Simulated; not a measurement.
# ZrPt3: one candidate structure

Where does ZrPt3 go from the start given, structure listed in a database for this formula (P6_3/mmc, No. 194)?

Computed with an electronic-structure code (DFT PBE, scalar-relativistic, plane waves, PAW, unless a step's input says otherwise).

### 1 The structure to begin with

Symmetry: P6_3/mmc, No. 194, hexagonal system. The conventional cell has a = 5.693 Å, b = 5.693 Å, c = 9.300 Å, α = 90.00°, β = 90.00°, γ = 120.00°. Around Zr (site symmetry -3m) lie 12 Pt at 2.85 to 2.87 Å. Zr (site symmetry -6m2) has 12 Pt at 2.85 Å as nearest neighbours. Pt (site symmetry 2/m) has 8 Pt at 2.84 to 2.85 Å and 4 Zr at 2.85 Å as nearest neighbours. Pt (site symmetry mm2) is surrounded by 8 Pt at 2.79 to 2.91 Å and 4 Zr at 2.85 to 2.87 Å.

Structure file:

```
CELL_PARAMETERS angstrom
5.69323 0.00000 0.00000
-2.84662 4.93048 0.00000
0.00000 0.00000 9.29996
ATOMIC_POSITIONS crystal
Zr 0.00000 0.00000 0.50000
Zr 0.00000 0.00000 0.00000
Zr 0.33333 0.66667 0.25000
Zr 0.66667 0.33333 0.75000
Pt 0.50000 0.50000 0.50000
Pt 0.50000 0.00000 0.50000
Pt 0.00000 0.50000 0.50000
Pt 0.50000 0.50000 0.00000
Pt 0.50000 0.00000 0.00000
Pt 0.00000 0.50000 0.00000
Pt 0.82986 0.65972 0.25000
Pt 0.34028 0.17014 0.25000
Pt 0.82986 0.17014 0.25000
Pt 0.17014 0.34028 0.75000
Pt 0.65972 0.82986 0.75000
Pt 0.17014 0.82986 0.75000
```

### 2 Probe: one point at the start

File input.yaml:

```yaml
crystal:
  lattice:
    - [5.6932303435, 0.0, 0.0]
    - [-2.8466151717, 4.930482107, 0.0]
    - [0.0, 0.0, 9.299959]
  atoms:
    - { symbol: Zr, position: [0.0, 0.0, 0.5] }
    - { symbol: Zr, position: [0.0, 0.0, 0.0] }
    - { symbol: Zr, position: [0.33333333, 0.66666667, 0.25] }
    - { symbol: Zr, position: [0.66666667, 0.33333333, 0.75] }
    - { symbol: Pt, position: [0.5, 0.5, 0.5] }
    - { symbol: Pt, position: [0.5, 0.0, 0.5] }
    - { symbol: Pt, position: [0.0, 0.5, 0.5] }
    - { symbol: Pt, position: [0.5, 0.5, 0.0] }
    - { symbol: Pt, position: [0.5, 0.0, 0.0] }
    - { symbol: Pt, position: [0.0, 0.5, 0.0] }
    - { symbol: Pt, position: [0.82985889, 0.65971778, 0.25] }
    - { symbol: Pt, position: [0.34028222, 0.17014111, 0.25] }
    - { symbol: Pt, position: [0.82985889, 0.17014111, 0.25] }
    - { symbol: Pt, position: [0.17014111, 0.34028222, 0.75] }
    - { symbol: Pt, position: [0.65971778, 0.82985889, 0.75] }
    - { symbol: Pt, position: [0.17014111, 0.82985889, 0.75] }
basis:
  ecutwfc: 420
kpoints:
  mp_grid: { grid: [6, 6, 2] }
hamiltonian:
  xc: pbe
scf:
  occupations: { method: gaussian, width: 0.1 }
  lower_state_search: "off"
output:
  forces: true
  stress: true
  eigenvalues: true
```

The run is started by

```bash
$ dft run input.yaml --threads 1 --pin off --max-ram 2560MiB --backend cpu --events-out ev --progress --plain --runs-dir out
```

Standard output, cut to the lines that bear on the results:

```text
[...]
SCF converged after 7 iterations
Free energy (F): -167028.201083 eV
[...]
E sigma→0 (E₀):  -167028.194107 eV
Entropy (-TS):   -0.013952 eV (-0.872 meV/atom)
Fermi energy:    21.540855 eV
[...]
--- Forces (eV/Å), atoms counted from 1 ---
  atom   1  Zr    -0.00000000     0.00000000     0.00000000
  atom   2  Zr    -0.00000000     0.00000000     0.00000000
  atom   3  Zr    -0.00000000    -0.00000000     0.00000000
  atom   4  Zr     0.00000000     0.00000000    -0.00000000
  atom   5  Pt     0.00000000     0.00000000    -0.00000000
  atom   6  Pt     0.00000000     0.00000000     0.00000000
  atom   7  Pt    -0.00000000     0.00000000     0.00000000
  atom   8  Pt     0.00000000    -0.00000000    -0.00000000
[...]
--- Stress (GPa, compression-positive) ---
        3.746210       0.000000      -0.000000
        0.000000       3.746210      -0.000000
       -0.000000      -0.000000       3.959229
  P = ⅓ Tr σ = 3.8172 GPa (38.172 kbar)
--- Band table (eV; the first three rows and the last of 14) ---
[...]
```

Run time: 32 s. Hardware: 1 thread of Arm Neoverse V1, shared host; peak memory 0.79 GiB.

Read-out: pressure 3.8 GPa, largest force 0.08 eV/Å, gap on this mesh none (metal). The gap decides the next run's mesh: 12×12×4 points.

### 3 Full relaxation

input.yaml, as its differences from that of step 2:

```diff
@@ -25,3 +25,3 @@
 kpoints:
-  mp_grid: { grid: [6, 6, 2] }
+  mp_grid: { grid: [12, 12, 4] }
 hamiltonian:
@@ -30,3 +30,2 @@
   occupations: { method: gaussian, width: 0.1 }
-  lower_state_search: "off"
 output:
@@ -35 +34,10 @@
   eigenvalues: true
+  write_density: true
+  write_potential: true
+  elf: true
+  volumetric_format: npy
+relax:
+  adjacent_minimum: "off"
+  f_tol: 0.01
+  max_steps: 80
+  cell: { stress_tol: 0.05 }
```

The run is started by

```bash
$ dft run input.yaml --threads 1 --pin off --max-ram 2560MiB --backend cpu --events-out ev --progress --plain --runs-dir out
```

Standard output:

```text
Warning: RAYON_NUM_THREADS=1 ignored (pool sized by the plan → 1); use --threads N
Engine: dft, aarch64-unknown-linux-gnu
Pseudopotentials: kind: paw
Pseudopotential: Zr, paw, valence charge 12, recommended cutoff 420 eV (normal), Zr.paw
Pseudopotential: Pt, paw, valence charge 18, recommended cutoff 420 eV (normal), Pt.paw
Functional definition: PBE
  parameter kappa = 0.804
  parameter beta = 0.06672455060314922
  exchange = pbe_x(kappa = kappa, mu = beta*pi^2/3)
  correlation = pbe_c(beta = beta)
Crystal: 16 atoms, lattice volume = 261.053 Å³
Basis set: ecut = 420 eV, 5143 PW (Γ), exchange–correlation on 80×80×128 points (8 copies of the dense FFT grid, shifted against one another)
Bands: 159, of which v1, the nominal top of the filled ones, is band 132 counted from 1 (131 counted from 0)
Symmetry: 24 space group operations
Space group: P63/mmc (ITA 194), of the structure as read, at distance tolerance 6.4e-5 Å
k-points: 57 of 576
Non-local potential: Zr, projectors of the file, l = 0: 3, l = 1: 2, l = 2: 2, l = 3: 2
Non-local potential: Pt, projectors of the file, l = 0: 3, l = 1: 2, l = 2: 2, l = 3: 1
PAW form: soft (Blöchl's): semilocal exchange-correlation on the pseudo side does not see the compensation charge
PAW one-centre angular grid: Zr, 590 points (default); XC on 64 Gauss nodes
PAW one-centre angular grid: Pt, 590 points (default); XC on 64 Gauss nodes
Initial density: superposition of atomic densities (neutral atoms: chi_scale 0, normalization atom), corrected by the library's trained network
Initial wavefunctions: pseudopotential atomic-orbital guess
Functional: x = pbe(κ = 0.804, μ = 0.2195149727645171), c = pbe(β = 0.06672455060314922)
SCF iter   1: F=—  HF=-167028.226047 eV  |F-HF|=—  |Δ(HF+E_count)|=         —  Δρ=5.76e-3  dr2=1.00e-1  ethr=1.77e-3  ⟨swp⟩=5.0  Hψ=28348  notcnv=0  defer=125
preconditioner: auto → Kerker (q_TF=auto, 2.733 Å⁻¹)  [metal: Δε(μ)=0.020 eV  Ē_g=10.073 eV  σ=0.100 eV  W_gap=0.11  n_scr=98 (ndim 8)  ℏωp=29.1 eV  f_vac=0.000  D(μ)=1.49/eV (n_scr^D=2)]
SCF iter   2: F=—  HF=-167028.230124 eV  |F-HF|=—  |Δ(HF+E_count)|=   4.08e-3  Δρ=3.17e-3  dr2=3.44e-2  ethr=3.80e-5  ⟨swp⟩=2.0  Hψ=12337  notcnv=0  defer=130
SCF iter   3: F=—  HF=-167028.227176 eV  |F-HF|=—  |Δ(HF+E_count)|=   2.95e-3  Δρ=4.50e-4  dr2=1.09e-3  ethr=1.30e-5  ⟨swp⟩=2.0  Hψ=11648  notcnv=0  defer=130
SCF iter   4: F=—  HF=-167028.226972 eV  |F-HF|=—  |Δ(HF+E_count)|=   2.04e-4  Δρ=1.05e-4  dr2=4.34e-5  ethr=4.12e-7  ⟨swp⟩=2.0  Hψ=11774  notcnv=0  defer=130
SCF iter   5: F=—  HF=-167028.227501 eV  |F-HF|=—  |Δ(HF+E_count)|=   5.30e-4  Δρ=2.36e-5  dr2=3.24e-6  ethr=1.64e-8  ⟨swp⟩=2.3  Hψ=12514  notcnv=0  defer=130
SCF iter   6: F=—  HF=-167028.227501 eV  |F-HF|=—  |Δ(HF+E_count)|=   5.47e-7  Δρ=6.19e-6  dr2=3.06e-7  ethr=1.23e-9  ⟨swp⟩=2.0  Hψ=11934  notcnv=0  defer=130
SCF iter   7: F=-167028.227501 eV  HF=-167028.227501 eV  |F-HF|=1.89e-8  |Δ(HF+E_count)|=   5.81e-8  Δρ=1.92e-6  dr2=2.39e-8  ethr=3.79e-11  ⟨swp⟩=11.0  Hψ=56168  notcnv=0
SCF 1 converged in 7 iterations: F = -167028.227501 eV  dr2 = 2.39e-8
relax step   1: F+E_penalty+E_count = -167028.22750084 eV  Δ(F+E_penalty+E_count) = +0.000e0 eV  max|allowed force component| = 5.781e-2 eV/Å  Δτ_max = 0.0000 Å  P = +3.724 GPa  Ω = 261.053 Å³  (7 SCF iters, dr2 threshold 1.00e-7 eV, accepted)
[... 13 lines left out ...]
relax step   2: F+E_penalty+E_count = -167027.91113241 eV  Δ(F+E_penalty+E_count) = +3.164e-1 eV  max|allowed force component| = 1.698e-2 eV/Å  Δτ_max = 0.0014 Å  P = -8.930 GPa  Ω = 277.585 Å³  energy of the carried Pulay correction = -6.827e-3 eV  (6 SCF iters, dr2 threshold 1.60e-6 eV, rejected (line search))
[... 15 lines left out ...]
relax step   3: F+E_penalty+E_count = -167028.27402877 eV  Δ(F+E_penalty+E_count) = -4.653e-2 eV  max|allowed force component| = 9.158e-3 eV/Å  Δτ_max = 0.0014 Å  P = -0.330 GPa  Ω = 265.700 Å³  energy of the carried Pulay correction = -1.962e-3 eV  (9 SCF iters, accepted)
[... 12 lines left out ...]
relax step   4: F+E_penalty+E_count = -167028.27461749 eV  Δ(F+E_penalty+E_count) = -5.887e-4 eV  max|allowed force component| = 3.049e-3 eV/Å  Δτ_max = 0.0004 Å  P = -0.011 GPa  Ω = 265.314 Å³  energy of the carried Pulay correction = -1.800e-3 eV  (6 SCF iters, dr2 threshold 2.85e-7 eV, accepted)
[... 16 lines left out ...]
relax step   5: F+E_penalty+E_count = -167028.27637770 eV  Δ(F+E_penalty+E_count) = -1.760e-3 eV  max|allowed force component| = 3.022e-3 eV/Å  Δτ_max = 0.0000 Å  P = -0.015 GPa  Ω = 265.314 Å³  stress off target by 1.89e-2 GPa  SCF on the basis re-selected at this cell (its energy is not comparable with the rows above)  (8 SCF iters)
basis re-selected at this cell: Δ(F+E_penalty+E_count) = -1.760e-3 eV, ΔP = -0.004 GPa vs the last step (what re-selecting the basis moved, of the pressure what is left beyond the Pulay correction that the steps carried, after the strain that the cell walked since its last selection, with what the two solves' SCF thresholds leave and, on support functions, any second-order correction that the steps lacked; it is no measure of the basis error at this ecutwfc). This SCF's stress stands 1.89e-2 GPa from its target on what of the cell is left free (relax.cell.stress_tol is 5.00e-2 GPa) and its largest allowed force component is 3.02e-3 eV/Å (relax.f_tol is 1.00e-2 eV/Å): within both
SCF converged after 8 iterations
Free energy (F): -167028.276378 eV
Harris-Foulkes:  -167028.276378 eV  (|F-HF|=5.82e-11)
Internal energy: -167028.268837 eV  (E = F + TS)
E sigma→0 (E₀):  -167028.272607 eV
Entropy (-TS):   -0.007541 eV (-0.471 meV/atom)
Fermi energy:    21.157349 eV
--- Per-component energies (eV) ---
  E_band       = -2150.386634
  E_kinetic    = 8993.515168
  E_local      = -21833.241564  (includes V_loc(G=0)·N_el)
  E_nonlocal   = 2700.551284
  E_hartree    = 8092.477459
  E_xc         = -3800.134690
  E_vxc        = -4413.669995  (∫ρ·V_xc dr)
  E_paw        = -125260.765143  (= ΣΔE_a)
  E_vpaw       = -3782.499056  (= ΣTr[D̂ρ^β])
  E_aug_tail   = 0.002610  (compensation charges beyond the density's cutoff)
  E_ewald      = -35920.673961
  E_smearing   = -0.007541  (= −TS)
  E_closure    = 0.000000  (closes the sum)
  Σ components = -167028.276378   (vs F -167028.276378, Δ=0.00e0)
--- Forces (eV/Å), atoms counted from 1 ---
  atom   1  Zr    -0.00000000    -0.00000000    -0.00000000
  atom   2  Zr     0.00000000    -0.00000000     0.00000000
  atom   3  Zr     0.00000000    -0.00000000     0.00000000
  atom   4  Zr    -0.00000000     0.00000000    -0.00000000
  atom   5  Pt    -0.00000000    -0.00000000     0.00000000
  atom   6  Pt    -0.00000000     0.00000000    -0.00000000
  atom   7  Pt     0.00000000     0.00000000     0.00000000
  atom   8  Pt    -0.00000000     0.00000000     0.00000000
  atom   9  Pt    -0.00000000     0.00000000    -0.00000000
  atom  10  Pt    -0.00000000    -0.00000000     0.00000000
  atom  11  Pt     0.00000000     0.00302221    -0.00000000
  atom  12  Pt    -0.00261731    -0.00151111    -0.00000000
  atom  13  Pt     0.00261731    -0.00151111    -0.00000000
  atom  14  Pt    -0.00000000    -0.00302221     0.00000000
  atom  15  Pt     0.00261731     0.00151111     0.00000000
  atom  16  Pt    -0.00261731     0.00151111     0.00000000
  max |Σ_I F_I| component: 6.07e-18 eV/Å
--- Stress (GPa, compression-positive) ---
       -0.013517       0.000000       0.000000
        0.000000      -0.013517       0.000000
        0.000000       0.000000      -0.018861
  P = ⅓ Tr σ = -0.0153 GPa (-0.153 kbar)
--- Band table (eV; the first three rows and the last of 57) ---
  k-point 0: bands = ["-77.4602", "-77.4548", "-77.4504", "-77.4463", "-77.4463", "-77.4450", "-77.4444", "-77.4444", "-77.4395", "-77.4395", "-77.4376", "-77.4376", "-31.8227", "-31.8179", "-31.8100", "-31.8100", "-31.7987", "-31.7921", "-31.7830", "-31.7830", "-31.7824", "-31.7663", "-31.7663", "-31.7441", "-31.7441", "-31.7075", "-31.7075", "-31.6885", "-31.6610", "-31.6589", "-31.6582", "-31.6506", "-31.6506", "-31.6354", "-31.6332", "-31.6332", "-31.6056", "-31.5791", "-31.5791", "-31.5538", "-31.5538", "-31.5522", "-31.5522", "-31.5497", "-31.5497", "-31.5495", "-31.5495", "-31.5407", "-28.4663", "-28.4584", "-28.2685", "-28.2663", "-6.5338", "-6.5080", "-6.5080", "-6.5007", "-6.5007", "-6.4999", "-6.3304", "-6.3304", "-6.3287", "-6.3287", "-6.2758", "-6.2623", "11.8952", "13.7103", "13.7854", "14.3444", "14.3718", "14.3718", "14.5168", "14.5168", "14.9333", "14.9352", "14.9448", "14.9448", "15.0905", "15.4026", "15.4026", "15.6163", "15.7757", "15.8370", "15.8370", "16.2307", "16.2307", "16.3464", "16.4371", "16.5718", "16.5718", "16.9438", "16.9438", "17.1676", "17.1908", "17.2107", "17.6627", "17.6627", "17.6843", "17.6843", "17.8112", "17.8353", "17.8353", "18.0052", "18.1542", "18.1542", "18.1561", "18.1561", "18.1862", "18.1862", "18.3267", "18.3267", "18.6328", "18.6587", "19.1000", "19.1000", "19.2274", "19.2274", "19.3443", "19.3443", "19.6042", "19.8611", "20.5599", "20.6296", "20.6924", "20.6924", "20.7636", "20.8108", "20.8108", "20.8949", "20.9378", "21.0248", "21.6094", "21.6094", "21.6863", "21.8436", "21.8436", "22.1758", "22.5153", "22.5153", "22.6604", "22.6604", "22.7675", "22.7675", "23.0192", "23.0192", "23.0692", "23.0692", "23.8872", "23.8872", "24.0304", "24.1233", "24.7607", "24.7607", "24.7710", "24.7710", "25.7558", "25.7558", "25.8096", "25.8096", "26.2203"]
[... 3 lines left out ...]
--- Relaxed structure (4 steps of the walk, 3 accepted, 1 SCFs on fresh bases) ---
  F+E_penalty+E_count = -167028.27637770 eV   max|allowed force component| = 3.022e-3 eV/Å   (the final SCF, on the basis selected at the relaxed cell)
  cell:  # Å, volume = 265.3137 Å³
    - [5.7230384459203565, -2.901898608189163e-11, 5.875670869298788e-30]
    - [-2.861519222935048, 4.956296681016553, -1.0032396198151311e-18]
    - [2.828770220935344e-33, -1.892327591680926e-18, 9.35353454265637]
  atoms:
    - { symbol: Zr, position: [-5.6199028289834725e-21, -1.717951569197831e-21, 0.5] }
    - { symbol: Zr, position: [-5.619902828983483e-21, -1.7179515691978445e-21, -5.055911970460462e-39] }
    - { symbol: Zr, position: [0.3333333333333334, 0.6666666666666667, 0.25] }
    - { symbol: Zr, position: [0.6666666666666667, 0.3333333333333333, 0.7499999999999999] }
    - { symbol: Pt, position: [0.5, 0.5, 0.5] }
    - { symbol: Pt, position: [0.5, -1.7179520981422364e-21, 0.5] }
    - { symbol: Pt, position: [-2.766012493372574e-17, 0.5, 0.5] }
    - { symbol: Pt, position: [0.5, 0.5, -1.2037062152420224e-35] }
    - { symbol: Pt, position: [0.5, -1.7179519463864198e-21, 1.639800782494358e-36] }
    - { symbol: Pt, position: [-2.7755575615628914e-17, 0.5, 6.018531076210112e-36] }
    - { symbol: Pt, position: [0.8300430628913806, 0.6600861257827608, 0.25] }
    - { symbol: Pt, position: [0.3399138742172393, 0.1699569371086196, 0.25] }
    - { symbol: Pt, position: [0.8300430628913807, 0.1699569371086196, 0.25] }
    - { symbol: Pt, position: [0.16995693710861962, 0.3399138742172392, 0.7499999999999999] }
    - { symbol: Pt, position: [0.6600861257827608, 0.8300430628913804, 0.7499999999999999] }
    - { symbol: Pt, position: [0.16995693710861956, 0.8300430628913805, 0.7499999999999999] }
```

Run time: 16 min. Hardware: 1 thread of Arm Neoverse V1, shared host; peak memory 1.7 GiB.

Relaxation path:

| step | energy from step 1 (eV/cell) | largest force component (eV/Å) | pressure (GPa) | volume (Å³) |
| --- | --- | --- | --- | --- |
| 1 | 0.0000 | 0.0578 | 3.72 | 261.05 |
| 2 | 0.3164 | 0.0170 | -8.93 | 277.58 |
| 3 | -0.0465 | 0.0092 | -0.33 | 265.70 |
| 4 | -0.0471 | 0.0030 | -0.01 | 265.31 |
| 5 | -0.0489 | 0.0030 | -0.02 | 265.31 |

Step 1 is the start. Step 5 repeats the geometry before it on a plane-wave basis chosen anew for that cell, so its energy need not be comparable with the rows above. Step 2 was tried and not accepted.

|  | before | after | change |
| --- | --- | --- | --- |
| a (Å) | 5.693 | 5.723 | +0.5 % |
| b (Å) | 5.693 | 5.723 | +0.5 % |
| c (Å) | 9.300 | 9.354 | +0.6 % |
| volume (Å³/atom) | 16.32 | 16.58 | +1.6 % |
| shortest distance (Å) | 2.787 | 2.805 | +0.6 % |
| space group (0.01 Å) | P6_3/mmc | P6_3/mmc | same |

Forces and stress were held to the start's 24 operations: a distortion of lower symmetry was not tested.

Density in a lattice plane of the grid's cell (edges 5.72 and 9.35 Å, at 1.000 of the third edge), which holds Zr and Pt.

Ten even steps from ' ' (0.21 e/Å³) to '@' (11.80 e/Å³):
```
--::        --**--        ::
                            
                            
                            
      ....          ....    
                            
                            
                            
--::        --**--        ::
::--..    ..**@@**..    ..--
--::        --**--        ::
                            
                            
                            
      ....          ....    
                            
                            
                            
--::        --**--        ::
::--..    ..##@@##..    ..--
```
Columns run along the first of these edges and rows up along the second, over one cell in 14 and 20 even steps from the bottom left corner. Atoms in the plane (fractional): Zr at (1.00, 0.50), Zr at (1.00, 1.00), Pt at (0.50, 0.50), Pt at (0.50, 0.00).

ELF in the same plane.

Values, 12 rows by 8 columns:
```
0.71 0.24 0.27 0.31 0.47 0.31 0.27 0.24
0.23 0.33 0.30 0.30 0.30 0.30 0.30 0.33
0.26 0.25 0.43 0.34 0.28 0.34 0.43 0.25
0.23 0.32 0.30 0.30 0.30 0.30 0.30 0.32
0.68 0.25 0.27 0.31 0.47 0.31 0.27 0.25
0.03 0.75 0.25 0.55 0.67 0.55 0.25 0.75
0.68 0.25 0.27 0.31 0.47 0.31 0.27 0.25
0.23 0.32 0.30 0.30 0.30 0.30 0.30 0.32
0.26 0.25 0.43 0.34 0.28 0.34 0.43 0.25
0.23 0.33 0.30 0.30 0.30 0.30 0.30 0.33
0.71 0.24 0.27 0.31 0.47 0.31 0.27 0.24
0.00 0.75 0.25 0.56 0.67 0.56 0.25 0.75
```
Columns run along the first of these edges and rows up along the second, over one cell in 8 and 12 even steps from the bottom left corner. Atoms in the plane (fractional): Zr at (1.00, 0.50), Zr at (1.00, 1.00), Pt at (0.50, 0.50), Pt at (0.50, 0.00).

Both are smooth fields of the valence electrons: close to the nuclei they are not physical.

### 4 The same system, input altered

File input.yaml:

```yaml
crystal:
  lattice:
    - [5.7230384459, 0.0, 0.0]
    - [-2.8615192229, 4.956296681, 0.0]
    - [0.0, 0.0, 9.3535345427]
  atoms:
    - { symbol: Zr, position: [0.0, 0.0, 0.5] }
    - { symbol: Zr, position: [0.0, 0.0, 0.0] }
    - { symbol: Zr, position: [0.3333333333, 0.6666666667, 0.25] }
    - { symbol: Zr, position: [0.6666666667, 0.3333333333, 0.75] }
    - { symbol: Pt, position: [0.5, 0.5, 0.5] }
    - { symbol: Pt, position: [0.5, 0.0, 0.5] }
    - { symbol: Pt, position: [0.0, 0.5, 0.5] }
    - { symbol: Pt, position: [0.5, 0.5, 0.0] }
    - { symbol: Pt, position: [0.5, 0.0, 0.0] }
    - { symbol: Pt, position: [0.0, 0.5, 0.0] }
    - { symbol: Pt, position: [0.8300430629, 0.6600861258, 0.25] }
    - { symbol: Pt, position: [0.3399138742, 0.1699569371, 0.25] }
    - { symbol: Pt, position: [0.8300430629, 0.1699569371, 0.25] }
    - { symbol: Pt, position: [0.1699569371, 0.3399138742, 0.75] }
    - { symbol: Pt, position: [0.6600861258, 0.8300430629, 0.75] }
    - { symbol: Pt, position: [0.1699569371, 0.8300430629, 0.75] }
basis:
  ecutwfc: 420
kpoints:
  mp_grid: { grid: [12, 12, 4] }
hamiltonian:
  xc: pbe
scf:
  occupations: { method: gaussian, width: 0.1 }
  mixing: { preconditioner: kerker }
output:
  forces: true
  eigenvalues: true
  stress: true
total_charge: 1
```

The run is started by

```bash
$ dft run input.yaml --threads 1 --pin off --max-ram 2560MiB --backend cpu --events-out ev --progress --plain --runs-dir out
```

Standard output, cut to the lines that bear on the results:

```text
Warning: RAYON_NUM_THREADS=1 ignored (pool sized by the plan → 1); use --threads N
[...]
[... 4 set-up lines as earlier in the session ...]
[...]
Crystal: 16 atoms, lattice volume = 265.314 Å³
Basis set: ecut = 420 eV, 5275 PW (Γ), exchange–correlation on 80×80×128 points (8 copies of the dense FFT grid, shifted against one another)
Bands: 158, of which v1, the nominal top of the filled ones, is band 132 counted from 1 (131 counted from 0)
[... 2 set-up lines as earlier in the session ...]
k-points: 57 of 576
[...]
SCF converged after 8 iterations
Free energy (F): -167049.192475 eV
[...]
E sigma→0 (E₀):  -167049.173445 eV
Entropy (-TS):   -0.038059 eV (-2.379 meV/atom)
Fermi energy:    20.781394 eV
[...]
--- Forces (eV/Å), atoms counted from 1 ---
  atom   1  Zr     0.00000000     0.00000000     0.00000000
  atom   2  Zr    -0.00000000    -0.00000000     0.00000000
  atom   3  Zr     0.00000000    -0.00000000     0.00000000
  atom   4  Zr    -0.00000000     0.00000000     0.00000000
  atom   5  Pt    -0.00000000    -0.00000000     0.00000000
  atom   6  Pt    -0.00000000    -0.00000000     0.00000000
  atom   7  Pt     0.00000000    -0.00000000     0.00000000
  atom   8  Pt     0.00000000    -0.00000000     0.00000000
[...]
--- Stress (GPa, compression-positive) ---
        0.643971      -0.000000       0.000000
        0.000000       0.643971       0.000000
        0.000000       0.000000       0.257808
  P = ⅓ Tr σ = 0.5152 GPa (5.152 kbar)
--- Band table (eV; the first three rows and the last of 57) ---
[...]
```

Run time: 2.4 min. Hardware: 1 thread of Arm Neoverse V1, shared host; peak memory 1.6 GiB.

### 5 Can this result be trusted?

The run converged and reported no error. Convergence says nothing about whether the input makes sense.

Look at the input: total_charge is 1. With this charge the calculation describes a differently charged system.

The way back: delete total_charge (the default then holds).

| run | ending | energy change | pressure (GPa) | gap (eV) | force (eV/Å) | cycles | time |
| --- | --- | --- | --- | --- | --- | --- | --- |
| step 3 | converged | - | 0.0 | 0.00 | 0.00 | - | 16 min |
| altered | converged | not comparable | 0.5 | 0.00 | 0.13 | 8 | 2.4 min |

Total energies don't compare across a change of charge; the pressure goes from 0.0 to 0.5 GPa and the largest force goes from 0.00 to 0.13 eV/Å. A charged periodic cell is neutralised by a uniform background, so its energy and pressure also depend on the cell's size.

[end of part 1 of 2]
